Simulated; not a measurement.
# C₁₀H₇Cl: one molecule under many settings, part 2 of 2

Gaussian basis; the settings change from run to run. The steps go on from the part before.

## 9. revPBE/def2-mTZVPP

This run has atoms shaken by 0.15 Å, a grid of angular degree 23.

in.yaml

```yaml
crystal:
  periodic: [false, false, false]
  atoms:
    - {symbol: Cl, position_ang: [3.072776, -2.918651, -0.424986]}
    - {symbol: C, position_ang: [1.855295, -1.651563, -0.589531]}
    - {symbol: C, position_ang: [2.193092, -0.874078, -1.006857]}
    - {symbol: C, position_ang: [1.059711, 0.395471, -1.071389]}
    - {symbol: C, position_ang: [0.004424, 0.648901, -0.522646]}
    - {symbol: C, position_ang: [-0.558606, 1.488211, -0.484371]}
    - {symbol: C, position_ang: [-2.217362, 1.602504, 0.214383]}
    - {symbol: C, position_ang: [-2.251104, 0.465438, 1.124274]}
    - {symbol: C, position_ang: [-1.330959, -0.577516, 0.963023]}
    - {symbol: C, position_ang: [-0.268721, -0.790865, 0.484021]}
    - {symbol: C, position_ang: [0.668177, -1.315700, 0.288883]}
    - {symbol: H, position_ang: [3.312197, -0.470881, -1.864715]}
    - {symbol: H, position_ang: [1.476306, 1.579428, -1.771300]}
    - {symbol: H, position_ang: [-0.654311, 2.464753, -1.209200]}
    - {symbol: H, position_ang: [-2.594552, 2.092686, 0.432139]}
    - {symbol: H, position_ang: [-3.266642, 0.638099, 1.551812]}
    - {symbol: H, position_ang: [-1.625788, -1.622705, 1.935812]}
    - {symbol: H, position_ang: [0.547583, -2.467409, 0.985142]}
basis:
  gaussian: {orbitals: def2-mTZVPP, final_grid: {core_spheres: 8, valence_spheres: 7, degree: 23}}
hamiltonian: {xc: {name: revPBE}}
```

Started as:

```bash
$ dft run in.yaml --threads 4 --pin off --events-out ev --progress --plain --max-ram 66560MiB --backend cpu
```

Output:

```text
Functional definition: revPBE
  name "revPBE"
  cite "Zhang & Yang, Phys. Rev. Lett. 80, 890 (1998) doi:10.1103/PhysRevLett.80.890"
  cite "Perdew, Burke & Ernzerhof, Phys. Rev. Lett. 77, 3865 (1996) doi:10.1103/PhysRevLett.77.3865"
  parameter kappa = 1.245
  parameter beta = 0.06672455060314922
  exchange = pbe_x(kappa = kappa, mu = beta*pi^2/3)
  correlation = pbe_c(beta = beta)
2508 factors; their error is unknown
mean field evaluation 1: about -22852.0534 eV, gradient 1.9e2 eV
mean field evaluation 2: about -19915.3353 eV, gradient 8.0e2 eV
mean field evaluation 4: about -22744.4241 eV, gradient 2.5e2 eV
mean field evaluation 8: about -22961.1148 eV, gradient 1.1e0 eV
mean field evaluation 16: about -22959.5504 eV, gradient 6.9e-1 eV
mean field -22961.08734298 eV, -843.8043962707 hartree, gradient 1.7e-5 eV, S^2 0.000000; 1 other end points of the search recorded, 0 dependent functions left out
reference -22961.08740630 eV, -843.8043985976 hartree; 42, 42 occupied and 210, 210 virtual orbitals, 2508 factors
Total energy: -22961.08740630 eV, -843.8043985976 hartree
```

Run time: 7 s. Hardware: 4 threads of AMD EPYC 7R13, shared host.

## 10. wPBEh/cc-pVTZ

This run has coordinates scaled by 0.96, the search for lower states set to light.

in.yaml

```yaml
crystal:
  periodic: [false, false, false]
  atoms:
    - {symbol: Cl, position_ang: [2.787269, -2.857725, -0.255484]}
    - {symbol: C, position_ang: [1.757212, -1.558184, -0.292019]}
    - {symbol: C, position_ang: [2.079107, -0.502324, -1.070808]}
    - {symbol: C, position_ang: [1.277173, 0.533946, -1.112501]}
    - {symbol: C, position_ang: [0.131821, 0.564887, -0.388785]}
    - {symbol: C, position_ang: [-0.711304, 1.624534, -0.416446]}
    - {symbol: C, position_ang: [-1.813523, 1.623717, 0.296595]}
    - {symbol: C, position_ang: [-2.122061, 0.559830, 1.071086]}
    - {symbol: C, position_ang: [-1.324438, -0.481577, 1.118294]}
    - {symbol: C, position_ang: [-0.179712, -0.508800, 0.392931]}
    - {symbol: C, position_ang: [0.659874, -1.571312, 0.424459]}
    - {symbol: H, position_ang: [2.957560, -0.526896, -1.625400]}
    - {symbol: H, position_ang: [1.517483, 1.352157, -1.710104]}
    - {symbol: H, position_ang: [-0.469266, 2.441920, -1.014740]}
    - {symbol: H, position_ang: [-2.454383, 2.442835, 0.268200]}
    - {symbol: H, position_ang: [-2.998251, 0.569590, 1.632283]}
    - {symbol: H, position_ang: [-1.560642, -1.302003, 1.714466]}
    - {symbol: H, position_ang: [0.430083, -2.394038, 1.017702]}
basis:
  gaussian: {orbitals: cc-pVTZ}
hamiltonian: {xc: {name: wPBEh}}
scf: {lower_state_search: light}
output: {forces: true}
```

Started as:

```bash
$ dft run in.yaml --threads 4 --pin off --events-out ev --progress --plain --max-ram 66560MiB --backend cuda --devices 0, --max-vram 37GiB
```

Output, shortened:

```text
Functional definition: wPBEh
  name "wPBEh"
  cite "Heyd, Scuseria & Ernzerhof, J. Chem. Phys. 118, 8207 (2003) doi:10.1063/1.1564060"
  cite "Krukau, Vydrov, Izmaylov & Scuseria, J. Chem. Phys. 125, 224106 (2006) doi:10.1063/1.2404663"
  cite "Heyd & Scuseria, J. Chem. Phys. 120, 7274 (2004) doi:10.1063/1.1668634"
  cite "Ernzerhof & Perdew, J. Chem. Phys. 109, 3313 (1998) doi:10.1063/1.476928"
  cite "Perdew, Burke & Ernzerhof, Phys. Rev. Lett. 77, 3865 (1996) doi:10.1103/PhysRevLett.77.3865"
  parent pbe
[...]
2449 factors; their error is unknown
148 factors; integrals over basis functions are off by at most 2.3e-7 eV
[...]
mean field -22994.47026351 eV, -845.0311959722 hartree, gradient 4.1e-5 eV, S^2 0.000000; 0 other end points of the search recorded, 0 dependent functions left out
[...]
Atom 8 at    -1.324438    -0.481577     1.118294 Å, force    -0.128115    -1.290246     0.780121 eV/Å
Atom 9 at    -0.179712    -0.508800     0.392931 Å, force    -0.062893    -0.231634     0.166001 eV/Å
Atom 10 at     0.659874    -1.571312     0.424459 Å, force    -0.706157    -0.887300     0.936021 eV/Å
Atom 11 at     2.957560    -0.526896    -1.625400 Å, force     1.468006    -0.034996    -0.930108 eV/Å
Atom 12 at     1.517483     1.352157    -1.710104 Å, force     0.394132     1.367079    -0.993687 eV/Å
Atom 13 at    -0.469266     2.441920    -1.014740 Å, force     0.401389     1.360955    -0.995041 eV/Å
Atom 14 at    -2.454383     2.442835     0.268200 Å, force    -1.074097     1.368359    -0.045205 eV/Å
Atom 15 at    -2.998251     0.569590     1.632283 Å, force    -1.466080     0.020403     0.936825 eV/Å
Atom 16 at    -1.560642    -1.302003     1.714466 Å, force    -0.395523    -1.364162     0.993000 eV/Å
Atom 17 at     0.430083    -2.394038     1.017702 Å, force    -0.389725    -1.364626     0.989534 eV/Å
Dipole moment:    -0.221607     0.272587    -0.004061 e Å
```

Run time: 11 s. Hardware: 1 × H100 (card shared with other runs) with 4 threads of AMD EPYC 7R13, shared host.

Largest force 2.553 eV/Å, dipole 1.69 D.

## 11. All runs side by side

| level | charge | multiplicity | geometry | functions | energy (eV) | time |
| --- | --- | --- | --- | --- | --- | --- |
| BHLYP/def2-mTZVPP | 1 | 2 | relaxed | 252 | -22996.710 | 34 s |
| B2GP-PLYP/def2-SVPD | 0 | 1 | relaxed | 283 | -22977.150 | 13 s |
| B97M-V/def2-SVP | 0 | 1 | relaxed | 193 | -22992.837 | 16 s |
| BHLYP/aug-pcseg-2 | 0 | 1 | relaxed | 671 | -23004.625 | 7 s |
| r2SCAN/x2c-TZVPPall | 0 | 1 | shaken | 450 | -23046.314 | 13 s |
| wB97X/def2-mTZVP | 0 | 1 | relaxed | 233 | -23006.941 | 17 s |
| r2SCAN50/aug-cc-pVTZ | 0 | 1 | relaxed | 671 | -23002.129 | 14 s |
| revPBE/def2-mTZVPP | 0 | 1 | shaken | 252 | -22961.087 | 7 s |
| wPBEh/cc-pVTZ | 0 | 1 | scaled | 432 | -22994.470 | 11 s |

## 12. Summary of results

This closing draws on all 2 parts.

| quantity | value |
| --- | --- |
| runs | 9 |
| quickest | revPBE/def2-mTZVPP, 7 s |
| slowest | BHLYP/def2-mTZVPP, 34 s |
| spread of total energies, same state and geometry | 29.8 eV |
| dipole, same state and geometry | 1.67 to 2.01 D |

Run time spans a factor of 5, from revPBE/def2-mTZVPP to BHLYP/def2-mTZVPP. The jobs differ in tasks and options as well as level. Total energies at one charge and spin differ by 30 eV between levels, so only differences within one level mean anything. At the PBE0-D4/def2-TZVP geometry and in the same state, runs without warnings or point charges leave forces up to 0.58 eV/Å (wB97X/def2-mTZVP), against 6.5 eV/Å where the atoms were moved. At that geometry and state the dipole changes by 20 % between the lowest and highest value.
